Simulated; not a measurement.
Molecular dynamics of Rb$_{2}$HfF$_{6}$

Input file:

```yaml
crystal:
  lattice:
    - [-3.067, 5.3122, 4.815]
    - [6.134, 0.0, 4.815]
    - [6.134, 10.6244, 0.0]
  atoms:
    - { symbol: Rb, position: [0.5121667, 0.1788333, 0.07725] }
    - { symbol: Rb, position: [0.9878333, 0.3211667, 0.17275] }
    - { symbol: Hf, position: [0.0, 0.0, 0.0] }
    - { symbol: F, position: [0.436, 0.77, 0.1985] }
    - { symbol: F, position: [0.1865, 0.0195, 0.07375] }
    - { symbol: F, position: [0.1865, 0.0195, 0.32325] }
    - { symbol: F, position: [0.064, 0.73, 0.0515] }
    - { symbol: F, position: [0.3135, 0.4805, 0.92675] }
    - { symbol: F, position: [0.3135, 0.4805, 0.17625] }
    - { symbol: Rb, position: [0.5121667, 0.1788333, 0.57725] }
    - { symbol: Rb, position: [0.9878333, 0.3211667, 0.67275] }
    - { symbol: Hf, position: [0.0, 0.0, 0.5] }
    - { symbol: F, position: [0.436, 0.77, 0.6985] }
    - { symbol: F, position: [0.1865, 0.0195, 0.57375] }
    - { symbol: F, position: [0.1865, 0.0195, 0.82325] }
    - { symbol: F, position: [0.064, 0.73, 0.5515] }
    - { symbol: F, position: [0.3135, 0.4805, 0.42675] }
    - { symbol: F, position: [0.3135, 0.4805, 0.67625] }
    - { symbol: Rb, position: [0.0121667, 0.6788333, 0.32725] }
    - { symbol: Rb, position: [0.4878333, 0.8211667, 0.42275] }
    - { symbol: Hf, position: [0.5, 0.5, 0.25] }
    - { symbol: F, position: [0.936, 0.27, 0.4485] }
    - { symbol: F, position: [0.6865, 0.5195, 0.32375] }
    - { symbol: F, position: [0.6865, 0.5195, 0.57325] }
    - { symbol: F, position: [0.564, 0.23, 0.3015] }
    - { symbol: F, position: [0.8135, 0.9805, 0.17675] }
    - { symbol: F, position: [0.8135, 0.9805, 0.42625] }
    - { symbol: Rb, position: [0.0121667, 0.6788333, 0.82725] }
    - { symbol: Rb, position: [0.4878333, 0.8211667, 0.92275] }
    - { symbol: Hf, position: [0.5, 0.5, 0.75] }
    - { symbol: F, position: [0.936, 0.27, 0.9485] }
    - { symbol: F, position: [0.6865, 0.5195, 0.82375] }
    - { symbol: F, position: [0.6865, 0.5195, 0.07325] }
    - { symbol: F, position: [0.564, 0.23, 0.8015] }
    - { symbol: F, position: [0.8135, 0.9805, 0.67675] }
    - { symbol: F, position: [0.8135, 0.9805, 0.92625] }
basis:
  ecutwfc: 420.0
kpoints:
  mp_grid: { grid: [1, 1, 1] }
hamiltonian:
  xc: pbe
  dispersion: d3bj
scf:
  occupations: { method: fermi_dirac, width: 0.05 }
  lower_state_search: "off"
md:
  timestep: 2
  n_steps: 400
  ensemble: nvt_langevin
  temperature: 500.0
  initial_velocities: maxwell_boltzmann
  seed: 362497
  friction: 0.01
```

Run as:

```bash
$ dft run input.yaml --threads 2 --pin off --max-ram 5120MiB --backend cpu --events-out ev --progress --plain --runs-dir out
```

It starts from an unrelaxed structure (largest force component 0.54 eV/Å).

Output, in part (step lines):

```
md step     0: t =     0.00 fs  T =   486.1 K  F+E_penalty+E_count = -108484.68162101 eV  E_kin = 2.262050 eV  (8 SCF iters)
[... lines left out ...]
```

The steps, from the saved trajectory:

| time (fs) | T (K) | potential energy less start (eV) |
| --- | --- | --- |
| 0 | 486 | 0.000 |
| 26 | 489 | -0.075 |
| 52 | 288 | 0.794 |
| 78 | 378 | 0.739 |
| 104 | 517 | 0.271 |
| 130 | 423 | 1.014 |
| 156 | 527 | 1.002 |
| 182 | 451 | 0.956 |
| 208 | 451 | 1.057 |
| 234 | 503 | 1.148 |
| 260 | 539 | 0.910 |
| 286 | 395 | 1.298 |
| 312 | 441 | 1.393 |
| 338 | 487 | 1.147 |
| 364 | 429 | 1.616 |
| 390 | 557 | 1.278 |
| 416 | 669 | 1.225 |
| 442 | 635 | 1.387 |
| 468 | 659 | 1.546 |
| 494 | 641 | 1.421 |
| 520 | 647 | 1.552 |
| 546 | 567 | 1.795 |
| 572 | 618 | 1.324 |
| 598 | 518 | 1.374 |
| 624 | 414 | 1.595 |
| 650 | 535 | 0.956 |
| 676 | 582 | 0.767 |
| 702 | 506 | 0.988 |
| 728 | 593 | 0.602 |
| 754 | 585 | 0.852 |
| 780 | 476 | 1.301 |

The run went to its last step. The mean temperature of the second half is 12 % above the set value. A run of 0.8 ps of so small a system gives no equilibrium averages. Limits of this set-up: coarse k mesh.

Mean squared displacements from the first frame to the last, about the centre of mass: Rb 0.07 Å², Hf 0.02 Å², F 0.10 Å².

Last frame:

```xyz
36
Lattice="-3.0670 5.3122 4.8150 6.1340 0.0000 4.8150 6.1340 10.6244 0.0000" Properties=species:S:1:pos:R:3
Rb -0.132 3.772 3.245
Rb 0.174 7.074 6.247
Hf -0.243 0.066 -0.090
F 4.393 4.742 5.996
F -0.466 1.930 0.782
F 1.393 4.758 0.810
F 4.587 0.815 3.537
F 7.623 11.642 3.717
F 3.106 3.876 3.482
Rb 2.686 9.114 3.152
Rb 3.022 12.676 5.886
Hf 2.960 5.408 -0.315
F 7.225 9.714 5.725
F 2.807 7.113 0.859
F 4.657 9.850 1.202
F 7.548 6.433 3.573
F 4.587 6.080 3.588
F 6.029 9.295 3.398
Rb 5.980 3.720 3.433
Rb 6.101 7.168 6.160
Hf 3.062 5.503 4.699
F 1.218 9.720 5.580
F 2.902 7.053 5.895
F 4.375 10.263 5.560
F 1.602 6.439 3.567
F 4.432 6.007 8.577
F 6.031 9.215 8.068
Rb 8.782 9.074 3.335
Rb 9.134 12.384 6.176
Hf 5.993 10.814 4.504
F 4.390 15.017 5.830
F 6.049 12.644 5.511
F 1.721 4.452 5.944
F 4.645 11.605 3.314
F 7.760 11.544 8.514
F 8.792 14.487 8.352
```

Time of the run: 9.1 min on 2 threads of AMD EPYC 9R45 96-Core Processor (Zen 5) (shared host), peak memory 0.92 GiB.
